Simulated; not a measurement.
# C3H8GeO2: single points with varied inputs

How do the results and run time of C3H8GeO2 respond when the settings are drawn wide?

The runs use an electronic-structure code, Gaussian basis; the settings change from run to run.

## 1. The geometry

An earlier PBE0-D4 in a triple-zeta def2 set relaxation fixed the geometry.

SMILES `CC(C)[O][Ge][OH]`, 14 atoms, charge 0, spin multiplicity 1.

Atoms are counted from 1 here; the program's logs count them from 0.

Bond lengths: C1–C2 1.517 Å, C1–H7 1.093 Å, C1–H8 1.093 Å, C1–H9 1.093 Å, C2–C3 1.515 Å, C2–O4 1.415 Å, C2–H10 1.102 Å, C3–H11 1.093 Å, C3–H12 1.093 Å, C3–H13 1.091 Å, O4–Ge5 1.788 Å, Ge5–O6 1.791 Å, O6–H14 0.962 Å. Angles: C2–C1–H7 111.1°, C2–C1–H8 109.8°, C2–C1–H9 110.9°, H7–C1–H8 108.1°, H7–C1–H9 108.3°, H8–C1–H9 108.5°, C1–C2–C3 112.2°, C1–C2–O4 110.0°, C1–C2–H10 108.8°, C3–C2–O4 108.2°, C3–C2–H10 107.8°, O4–C2–H10 109.9°, C2–C3–H11 110.8°, C2–C3–H12 110.0°, C2–C3–H13 110.5°, H11–C3–H12 108.6°, H11–C3–H13 108.6°, H12–C3–H13 108.3° and more.

## 2. wB97/cc-pVTZ

Set apart from the defaults: a grid of angular degree 23.

in.yaml reads:

```yaml
crystal:
  periodic: [false, false, false]
  atoms:
    - {symbol: C, position_ang: [-0.082500, -1.316549, 0.316804]}
    - {symbol: C, position_ang: [0.198497, 0.109707, -0.118511]}
    - {symbol: C, position_ang: [1.371706, 0.196140, -1.072714]}
    - {symbol: O, position_ang: [-0.937100, 0.650667, -0.765523]}
    - {symbol: Ge, position_ang: [-2.353094, 1.492843, -0.071496]}
    - {symbol: O, position_ang: [-1.997996, 1.469364, 1.683940]}
    - {symbol: H, position_ang: [-0.922401, -1.356763, 1.014687]}
    - {symbol: H, position_ang: [-0.334496, -1.927011, -0.553544]}
    - {symbol: H, position_ang: [0.790893, -1.754111, 0.806579]}
    - {symbol: H, position_ang: [0.444275, 0.711236, 0.772036]}
    - {symbol: H, position_ang: [2.281817, -0.187626, -0.605327]}
    - {symbol: H, position_ang: [1.166108, -0.391253, -1.970651]}
    - {symbol: H, position_ang: [1.544433, 1.230906, -1.372911]}
    - {symbol: H, position_ang: [-1.183144, 1.043248, 1.965432]}
basis:
  gaussian: {orbitals: cc-pVTZ, final_grid: {core_spheres: 8, valence_spheres: 7, degree: 23}}
hamiltonian: {xc: {name: wB97}}
```

Command:

```
$ dft run in.yaml --threads 4 --pin off --events-out ev --progress --plain --max-ram 11315MiB
```

Log:

```text
Functional definition: wB97
  name "wB97"
  cite "Chai & Head-Gordon, J. Chem. Phys. 128, 084106 (2008) doi:10.1063/1.2834918"
  cite "Becke, J. Chem. Phys. 107, 8554 (1997) doi:10.1063/1.475007"
  parameter omega = 0.4/bohr
  parameter cx1 = 1.13116
  parameter cx2 = -2.74915
  parameter cx3 = 12.0900
  parameter cx4 = -5.71642
  parameter css1 = -2.55352
  parameter css2 = 11.8926
  parameter css3 = -26.9452
  parameter css4 = 17.0927
  parameter cos1 = 3.99051
  parameter cos2 = -17.0066
  parameter cos3 = 1.07292
  parameter cos4 = 8.88211
  # The coefficients of nought are those of the uniform gas.
  exchange = spin_sum(e_x_unif_sr(omega)*poly(b97_u_x, 1, cx1, cx2, cx3, cx4)) + exact_x_lr(omega)
  correlation = spin_sum(e_c_pw_same_spin*poly(b97_u_same, 1, css1, css2, css3, css4))
      + integral(e_c_pw_opposite_spin*poly(b97_u_opposite, 1, cos1, cos2, cos3, cos4))
1663 factors; their error is unknown
514 factors; integrals over basis functions are off by at most 1.8e-5 eV
mean field evaluation 1: about -63852.7797 eV, gradient 7.2e1 eV
mean field evaluation 2: about -63850.8135 eV, gradient 8.3e1 eV
mean field evaluation 4: about -63862.0393 eV, gradient 2.5e0 eV
mean field evaluation 8: about -63862.0165 eV, gradient 4.6e-1 eV
mean field evaluation 16: about -63862.0168 eV, gradient 2.8e-5 eV
mean field -63862.01675239 eV, -2346.8858284205 hartree, gradient 2.8e-5 eV, S^2 0.000000; 0 other end points of the search recorded, 0 dependent functions left out
reference -63862.01674109 eV, -2346.8858280053 hartree; 37, 37 occupied and 268, 268 virtual orbitals, 1663 factors
Total energy: -63862.01674109 eV, -2346.8858280053 hartree
```

Run time: 3.6 s. Hardware: 4 threads of Arm Neoverse V1, shared host; peak memory 0.74 GiB.

## 3. B2PLYP/cc-pVTZ-DK

This run has atoms shaken by 0.15 Å, finite nuclei, a point charge of -1.00 e beside it, the search for lower states set to light.

in.yaml reads:

```yaml
crystal:
  periodic: [false, false, false]
  atoms:
    - {symbol: C, position_ang: [-0.135805, -1.317445, 0.382676]}
    - {symbol: C, position_ang: [0.458361, 0.030403, -0.072402]}
    - {symbol: C, position_ang: [1.477844, 0.131529, -0.960569]}
    - {symbol: O, position_ang: [-0.974114, 0.815743, -0.743863]}
    - {symbol: Ge, position_ang: [-2.500049, 1.439070, 0.032638]}
    - {symbol: O, position_ang: [-1.801672, 1.274118, 1.578606]}
    - {symbol: H, position_ang: [-0.779694, -1.446977, 1.177260]}
    - {symbol: H, position_ang: [-0.414417, -1.688365, -0.354620]}
    - {symbol: H, position_ang: [0.856814, -1.848384, 0.980734]}
    - {symbol: H, position_ang: [0.160943, 0.942879, 0.538385]}
    - {symbol: H, position_ang: [2.293805, -0.124735, -0.717073]}
    - {symbol: H, position_ang: [1.215585, -0.558555, -1.983298]}
    - {symbol: H, position_ang: [1.380071, 1.297235, -1.077740]}
    - {symbol: H, position_ang: [-1.309057, 1.088274, 1.869644]}
basis:
  gaussian: {orbitals: cc-pVTZ-DK, nuclear_model: gaussian, point_charges: [{charge: -1.00, position_ang: [6.289, -0.610, -0.189]}]}
hamiltonian: {xc: {name: B2PLYP}}
scf: {lower_state_search: light}
output: {forces: true}
```

Same command.

Log:

```text
Functional definition: B2PLYP
  name "B2PLYP"
  cite "Grimme, J. Chem. Phys. 124, 034108 (2006) doi:10.1063/1.2148954"
  cite "Becke, Phys. Rev. A 38, 3098 (1988) doi:10.1103/PhysRevA.38.3098"
  cite "Lee, Yang & Parr, Phys. Rev. B 37, 785 (1988) doi:10.1103/PhysRevB.37.785"
  parameter a = 0.53
  parameter c = 0.27
  exchange = (1 - a)*b88_x + a*exact_x
  correlation = (1 - c)*lyp_c + c*(mp2_os + mp2_ss)
1765 factors; integrals over basis functions are off by at most 1.1e-3 eV
mean field evaluation 1: about -64398.0862 eV, gradient 9.2e1 eV
mean field evaluation 2: about -64398.2355 eV, gradient 9.2e1 eV
mean field evaluation 4: about -64411.4681 eV, gradient 3.0e1 eV
mean field evaluation 8: about -64413.1104 eV, gradient 4.0e-1 eV
mean field evaluation 16: about -64413.1195 eV, gradient 6.4e-4 eV
mean field -64413.11950906 eV, -2367.1384811773 hartree, gradient 7.7e-6 eV, S^2 0.000000; 0 other end points of the search recorded, 0 dependent functions left out
14 core orbitals not correlated: weight in the atoms' cores, before any rotation towards them, 1.000 or more for the frozen orbitals, at most 0.000 for the correlated occupied ones
reference -64413.11969486 eV, -2367.1384880056 hartree; 23, 23 occupied and 268, 268 virtual orbitals, 1765 factors
second order -39.74244587 eV of doubles, -0.00000000 eV of singles
the calculation of the forces begins
Total energy: -64423.85015525 eV, -2367.5328251514 hartree
Relativity: scalar
Atom 0 at    -0.135805    -1.317445     0.382676 Å, force     9.746066     5.551357    11.626149 eV/Å
Atom 1 at     0.458361     0.030403    -0.072402 Å, force    -8.157708     1.306525     5.471567 eV/Å
Atom 2 at     1.477844     0.131529    -0.960569 Å, force    -9.290789     4.657928    -9.054542 eV/Å
Atom 3 at    -0.974114     0.815743    -0.743863 Å, force    -0.451694    -0.770457    -1.934760 eV/Å
Atom 4 at    -2.500049     1.439070     0.032638 Å, force     1.522623    -0.667551    -1.983229 eV/Å
Atom 5 at    -1.801672     1.274118     1.578606 Å, force   -64.758453    24.643175   -34.644017 eV/Å
Atom 6 at    -0.779694    -1.446977     1.177260 Å, force    -1.919578     0.979750     1.389536 eV/Å
Atom 7 at    -0.414417    -1.688365    -0.354620 Å, force    -4.136200    -6.971301   -11.671406 eV/Å
Atom 8 at     0.856814    -1.848384     0.980734 Å, force    -2.323875     0.799560    -2.355516 eV/Å
Atom 9 at     0.160943     0.942879     0.538385 Å, force     2.379004    -1.775167     0.677646 eV/Å
Atom 10 at     2.293805    -0.124735    -0.717073 Å, force    11.241933    -3.350594     3.740706 eV/Å
Atom 11 at     1.215585    -0.558555    -1.983298 Å, force     0.666434     2.212847     2.418891 eV/Å
Atom 12 at     1.380071     1.297235    -1.077740 Å, force     1.156224    -2.213176    -1.188250 eV/Å
Atom 13 at    -1.309057     1.088274     1.869644 Å, force    64.418151   -24.405554    37.506663 eV/Å
Dipole moment:     0.591380    -0.281379     0.129840 e Å
```

It took 31 s on 4 threads of Arm Neoverse V1, shared host; peak memory 1.2 GiB.

Largest force 78.435 eV/Å, dipole 3.21 D.

## 4. SPW92/cc-pVTZ

This run has a point charge of 2.00 e beside it, the search for lower states set to full.

in.yaml reads:

```yaml
crystal:
  periodic: [false, false, false]
  atoms:
    - {symbol: C, position_ang: [-0.082500, -1.316549, 0.316804]}
    - {symbol: C, position_ang: [0.198497, 0.109707, -0.118511]}
    - {symbol: C, position_ang: [1.371706, 0.196140, -1.072714]}
    - {symbol: O, position_ang: [-0.937100, 0.650667, -0.765523]}
    - {symbol: Ge, position_ang: [-2.353094, 1.492843, -0.071496]}
    - {symbol: O, position_ang: [-1.997996, 1.469364, 1.683940]}
    - {symbol: H, position_ang: [-0.922401, -1.356763, 1.014687]}
    - {symbol: H, position_ang: [-0.334496, -1.927011, -0.553544]}
    - {symbol: H, position_ang: [0.790893, -1.754111, 0.806579]}
    - {symbol: H, position_ang: [0.444275, 0.711236, 0.772036]}
    - {symbol: H, position_ang: [2.281817, -0.187626, -0.605327]}
    - {symbol: H, position_ang: [1.166108, -0.391253, -1.970651]}
    - {symbol: H, position_ang: [1.544433, 1.230906, -1.372911]}
    - {symbol: H, position_ang: [-1.183144, 1.043248, 1.965432]}
basis:
  gaussian: {orbitals: cc-pVTZ, point_charges: [{charge: 2.00, position_ang: [6.334, 0.390, -0.027]}]}
hamiltonian: {xc: {name: SPW92}}
scf: {lower_state_search: full}
output: {forces: true}
```

The command is unchanged.

Log:

```text
Functional definition: SPW92
  name "SPW92"
  cite "Dirac, Proc. Camb. Phil. Soc. 26, 376 (1930) doi:10.1017/S0305004100016108"
  cite "Slater, Phys. Rev. 81, 385 (1951) doi:10.1103/PhysRev.81.385"
  cite "Perdew & Wang, Phys. Rev. B 45, 13244 (1992) doi:10.1103/PhysRevB.45.13244"
  exchange = slater_x
  correlation = pw_c
1663 factors; their error is unknown
mean field evaluation 1: about -63690.2133 eV, gradient 1.1e2 eV
mean field evaluation 2: about -63572.5686 eV, gradient 2.4e2 eV
mean field evaluation 4: about -63712.5899 eV, gradient 2.5e1 eV
mean field evaluation 8: about -63713.7439 eV, gradient 3.9e-1 eV
mean field evaluation 16: about -63713.7116 eV, gradient 2.1e-3 eV
mean field evaluation 32: about -63643.6550 eV, gradient 1.1e2 eV
mean field -63713.71162833 eV, -2341.4357156363 hartree, gradient 2.0e-5 eV, S^2 0.000000; 0 other end points of the search recorded, 0 dependent functions left out
the calculation of the forces begins
reference -63713.71166990 eV, -2341.4357171639 hartree; 37, 37 occupied and 268, 268 virtual orbitals, 1663 factors
Total energy: -63713.71166990 eV, -2341.4357171639 hartree
Atom 0 at    -0.082500    -1.316549     0.316804 Å, force     0.168542     0.549164    -0.203685 eV/Å
Atom 1 at     0.198497     0.109707    -0.118511 Å, force    -0.615183    -0.272626    -0.278461 eV/Å
Atom 2 at     1.371706     0.196140    -1.072714 Å, force    -0.476851     0.152660     0.068927 eV/Å
Atom 3 at    -0.937100     0.650667    -0.765523 Å, force     1.026009    -0.410380    -0.017458 eV/Å
Atom 4 at    -2.353094     1.492843    -0.071496 Å, force    -0.462463     0.244512     0.302028 eV/Å
Atom 5 at    -1.997996     1.469364     1.683940 Å, force    -0.434176     0.253421    -0.471953 eV/Å
Atom 6 at    -0.922401    -1.356763     1.014687 Å, force    -0.195083     0.029885     0.158948 eV/Å
Atom 7 at    -0.334496    -1.927011    -0.553544 Å, force    -0.090461    -0.145127    -0.243872 eV/Å
Atom 8 at     0.790893    -1.754111     0.806579 Å, force     0.250941    -0.172689     0.178056 eV/Å
Atom 9 at     0.444275     0.711236     0.772036 Å, force     0.044654     0.244846     0.361401 eV/Å
Atom 10 at     2.281817    -0.187626    -0.605327 Å, force     0.448186    -0.303726     0.311486 eV/Å
Atom 11 at     1.166108    -0.391253    -1.970651 Å, force    -0.052928    -0.176509    -0.243563 eV/Å
Atom 12 at     1.544433     1.230906    -1.372911 Å, force    -0.034338     0.349375    -0.130807 eV/Å
Atom 13 at    -1.183144     1.043248     1.965432 Å, force     0.549600    -0.336551     0.250383 eV/Å
Dipole moment:    -0.255300    -0.138517     0.057156 e Å
```

Run time: 3.9 s. Hardware: 4 threads of Arm Neoverse V1, shared host; peak memory 0.63 GiB.

Largest force 1.105 eV/Å, dipole 1.42 D.

## 5. B3LYP5/def2-SVP

Set apart from the defaults: atoms shaken by 0.03 Å, a grid of angular degree 23.

in.yaml reads:

```yaml
crystal:
  periodic: [false, false, false]
  atoms:
    - {symbol: C, position_ang: [-0.150002, -1.365750, 0.299341]}
    - {symbol: C, position_ang: [0.175061, 0.134871, -0.152483]}
    - {symbol: C, position_ang: [1.381655, 0.194545, -1.054761]}
    - {symbol: O, position_ang: [-0.969201, 0.707801, -0.757516]}
    - {symbol: Ge, position_ang: [-2.374016, 1.481347, -0.083960]}
    - {symbol: O, position_ang: [-2.025364, 1.497925, 1.685356]}
    - {symbol: H, position_ang: [-0.949510, -1.310947, 1.001856]}
    - {symbol: H, position_ang: [-0.346014, -1.926172, -0.556379]}
    - {symbol: H, position_ang: [0.833561, -1.810884, 0.788514]}
    - {symbol: H, position_ang: [0.443339, 0.682845, 0.715277]}
    - {symbol: H, position_ang: [2.308471, -0.213757, -0.601145]}
    - {symbol: H, position_ang: [1.119250, -0.367807, -1.979412]}
    - {symbol: H, position_ang: [1.566428, 1.217584, -1.387190]}
    - {symbol: H, position_ang: [-1.165170, 1.066234, 1.930719]}
basis:
  gaussian: {orbitals: def2-SVP, final_grid: {core_spheres: 8, valence_spheres: 7, degree: 23}}
hamiltonian: {xc: {name: B3LYP5}}
output: {forces: true}
```

Same command.

Log:

```text
Functional definition: B3LYP5
  name "B3LYP5"
  cite "Stephens, Devlin, Chabalowski & Frisch, J. Phys. Chem. 98, 11623 (1994) doi:10.1021/j100096a001"
  cite "Becke, Phys. Rev. A 38, 3098 (1988) doi:10.1103/PhysRevA.38.3098"
  cite "Lee, Yang & Parr, Phys. Rev. B 37, 785 (1988) doi:10.1103/PhysRevB.37.785"
  cite "Vosko, Wilk & Nusair, Can. J. Phys. 58, 1200 (1980) doi:10.1139/p80-159"
  parameter a0 = 0.2
  parameter ax = 0.72
  parameter ac = 0.81
  exchange = (1 - a0 - ax)*slater_x + ax*b88_x + a0*exact_x
  correlation = (1 - ac)*vwn5_c + ac*lyp_c
1421 factors; integrals over basis functions are off by at most 1.5e-3 eV
mean field evaluation 1: about -63821.4780 eV, gradient 8.3e1 eV
mean field evaluation 2: about -63790.1511 eV, gradient 1.5e2 eV
mean field evaluation 4: about -63835.4774 eV, gradient 7.2e0 eV
mean field evaluation 8: about -63835.7672 eV, gradient 1.3e0 eV
mean field evaluation 16: about -63835.7712 eV, gradient 3.5e-4 eV
mean field -63835.77123169 eV, -2345.9213233247 hartree, gradient 3.4e-5 eV, S^2 0.000000; 0 other end points of the search recorded, 0 dependent functions left out
the calculation of the forces begins
reference -63835.77154721 eV, -2345.9213349200 hartree; 37, 37 occupied and 105, 105 virtual orbitals, 1421 factors
Total energy: -63835.77154721 eV, -2345.9213349200 hartree
Atom 0 at    -0.150002    -1.365750     0.299341 Å, force     3.816607     2.207857     1.301300 eV/Å
Atom 1 at     0.175061     0.134871    -0.152483 Å, force    -0.355146    -2.121678    -0.074564 eV/Å
Atom 2 at     1.381655     0.194545    -1.054761 Å, force    -0.228597    -0.413276    -1.182526 eV/Å
Atom 3 at    -0.969201     0.707801    -0.757516 Å, force     1.548686    -0.830840    -0.759736 eV/Å
Atom 4 at    -2.374016     1.481347    -0.083960 Å, force    -1.622028     0.937445     0.366121 eV/Å
Atom 5 at    -2.025364     1.497925     1.685356 Å, force     1.160637    -0.652937     0.282255 eV/Å
Atom 6 at    -0.949510    -1.310947     1.001856 Å, force    -0.940590    -0.411216     0.775809 eV/Å
Atom 7 at    -0.346014    -1.926172    -0.556379 Å, force    -0.791340    -1.334246    -1.733759 eV/Å
Atom 8 at     0.833561    -1.810884     0.788514 Å, force    -1.936145     0.734229    -0.661064 eV/Å
Atom 9 at     0.443339     0.682845     0.715277 Å, force     0.170753     0.896705     1.586068 eV/Å
Atom 10 at     2.308471    -0.213757    -0.601145 Å, force    -0.386879     0.035706    -0.040241 eV/Å
Atom 11 at     1.119250    -0.367807    -1.979412 Å, force     0.406786     0.013041     0.201718 eV/Å
Atom 12 at     1.566428     1.217584    -1.387190 Å, force     0.134153     0.391330     0.048408 eV/Å
Atom 13 at    -1.165170     1.066234     1.930719 Å, force    -0.976899     0.547883    -0.109790 eV/Å
Dipole moment:     0.382888    -0.208108     0.016089 e Å
```

It took 2 s on 4 threads of Arm Neoverse V1, shared host; peak memory 0.63 GiB.

Largest force 4.597 eV/Å, dipole 2.09 D.

## 6. revPBE/aug-cc-pVTZ

in.yaml reads:

```yaml
crystal:
  periodic: [false, false, false]
  atoms:
    - {symbol: C, position_ang: [-0.082500, -1.316549, 0.316804]}
    - {symbol: C, position_ang: [0.198497, 0.109707, -0.118511]}
    - {symbol: C, position_ang: [1.371706, 0.196140, -1.072714]}
    - {symbol: O, position_ang: [-0.937100, 0.650667, -0.765523]}
    - {symbol: Ge, position_ang: [-2.353094, 1.492843, -0.071496]}
    - {symbol: O, position_ang: [-1.997996, 1.469364, 1.683940]}
    - {symbol: H, position_ang: [-0.922401, -1.356763, 1.014687]}
    - {symbol: H, position_ang: [-0.334496, -1.927011, -0.553544]}
    - {symbol: H, position_ang: [0.790893, -1.754111, 0.806579]}
    - {symbol: H, position_ang: [0.444275, 0.711236, 0.772036]}
    - {symbol: H, position_ang: [2.281817, -0.187626, -0.605327]}
    - {symbol: H, position_ang: [1.166108, -0.391253, -1.970651]}
    - {symbol: H, position_ang: [1.544433, 1.230906, -1.372911]}
    - {symbol: H, position_ang: [-1.183144, 1.043248, 1.965432]}
basis:
  gaussian: {orbitals: aug-cc-pVTZ}
hamiltonian: {xc: {name: revPBE}}
```

Same command.

Log:

```text
Functional definition: revPBE
  name "revPBE"
  cite "Zhang & Yang, Phys. Rev. Lett. 80, 890 (1998) doi:10.1103/PhysRevLett.80.890"
  cite "Perdew, Burke & Ernzerhof, Phys. Rev. Lett. 77, 3865 (1996) doi:10.1103/PhysRevLett.77.3865"
  parameter kappa = 1.245
  parameter beta = 0.06672455060314922
  exchange = pbe_x(kappa = kappa, mu = beta*pi^2/3)
  correlation = pbe_c(beta = beta)
1976 factors; their error is unknown
mean field evaluation 1: about -63827.1001 eV, gradient 1.1e2 eV
mean field evaluation 2: about -63619.9995 eV, gradient 2.8e2 eV
mean field evaluation 4: about -63850.2349 eV, gradient 3.6e1 eV
mean field evaluation 8: about -63852.5327 eV, gradient 6.4e-1 eV
mean field evaluation 16: about -63852.4854 eV, gradient 2.5e-3 eV
mean field -63852.48537717 eV, -2346.5355568420 hartree, gradient 2.2e-5 eV, S^2 0.000000; 0 other end points of the search recorded, 0 dependent functions left out
reference -63852.48546137 eV, -2346.5355599363 hartree; 37, 37 occupied and 436, 436 virtual orbitals, 1976 factors
Total energy: -63852.48546137 eV, -2346.5355599363 hartree
```

Wall time 9 s (4 threads of Arm Neoverse V1, shared host); peak memory 1.2 GiB.

## 7. BLYP/x2c-TZVPPall

Options: finite nuclei, D3(BJ) dispersion.

in.yaml: that of step 6 with these lines changed.

```diff
@@ -18,3 +18,4 @@
 basis:
-  gaussian: {orbitals: aug-cc-pVTZ}
-hamiltonian: {xc: {name: revPBE}}
+  gaussian: {orbitals: x2c-TZVPPall, nuclear_model: gaussian}
+hamiltonian: {xc: {name: BLYP}, dispersion: d3bj}
+output: {forces: true}
```

The command is unchanged.

Log:

```text
Functional definition: BLYP
  name "BLYP"
  cite "Becke, Phys. Rev. A 38, 3098 (1988) doi:10.1103/PhysRevA.38.3098"
  cite "Lee, Yang & Parr, Phys. Rev. B 37, 785 (1988) doi:10.1103/PhysRevB.37.785"
  parameter beta = 0.0042
  parameter a = 0.04918
  parameter b = 0.132
  parameter c = 0.2533
  parameter d = 0.349
  exchange = b88_x(beta = beta)
  correlation = lyp_c(a = a, b = b, c = c, d = d)
1694 factors; their error is unknown
mean field evaluation 1: about -64429.3819 eV, gradient 1.2e2 eV
mean field evaluation 2: about -64284.5658 eV, gradient 2.7e2 eV
mean field evaluation 4: about -64453.2820 eV, gradient 3.9e1 eV
mean field evaluation 8: about -64455.8815 eV, gradient 6.0e-1 eV
mean field evaluation 16: about -64455.8439 eV, gradient 7.7e-4 eV
mean field -64455.84393896 eV, -2368.7085750166 hartree, gradient 1.2e-5 eV, S^2 0.000000; 0 other end points of the search recorded, 0 dependent functions left out
the calculation of the forces begins
reference -64455.84433933 eV, -2368.7085897299 hartree; 37, 37 occupied and 278, 278 virtual orbitals, 1694 factors
Total energy: -64456.51744064 eV, -2368.7333257467 hartree
Relativity: scalar
Atom 0 at    -0.082500    -1.316549     0.316804 Å, force    -0.075497    -0.302961     0.130883 eV/Å
Atom 1 at     0.198497     0.109707    -0.118511 Å, force     0.374614    -0.019665     0.340259 eV/Å
Atom 2 at     1.371706     0.196140    -1.072714 Å, force     0.261010     0.040158    -0.188786 eV/Å
Atom 3 at    -0.937100     0.650667    -0.765523 Å, force     0.048546    -0.107881    -0.778192 eV/Å
Atom 4 at    -2.353094     1.492843    -0.071496 Å, force    -0.920751     0.446036    -0.579692 eV/Å
Atom 5 at    -1.997996     1.469364     1.683940 Å, force    -0.293310     0.247855     0.834501 eV/Å
Atom 6 at    -0.922401    -1.356763     1.014687 Å, force    -0.103101    -0.014877     0.084992 eV/Å
Atom 7 at    -0.334496    -1.927011    -0.553544 Å, force    -0.036810    -0.094104    -0.112005 eV/Å
Atom 8 at     0.790893    -1.754111     0.806579 Å, force     0.114822    -0.073490     0.070847 eV/Å
Atom 9 at     0.444275     0.711236     0.772036 Å, force     0.024063     0.082349     0.141370 eV/Å
Atom 10 at     2.281817    -0.187626    -0.605327 Å, force     0.140562    -0.048255     0.051198 eV/Å
Atom 11 at     1.166108    -0.391253    -1.970651 Å, force    -0.013492    -0.077849    -0.131416 eV/Å
Atom 12 at     1.544433     1.230906    -1.372911 Å, force     0.039624     0.140768    -0.051163 eV/Å
Atom 13 at    -1.183144     1.043248     1.965432 Å, force     0.439723    -0.218085     0.187204 eV/Å
Dipole moment:     0.279629    -0.162906     0.014633 e Å
```

Wall time 4.6 s (4 threads of Arm Neoverse V1, shared host); peak memory 0.63 GiB.

Largest force 1.176 eV/Å, dipole 1.56 D.

(Part 1 of 2 ends here.)
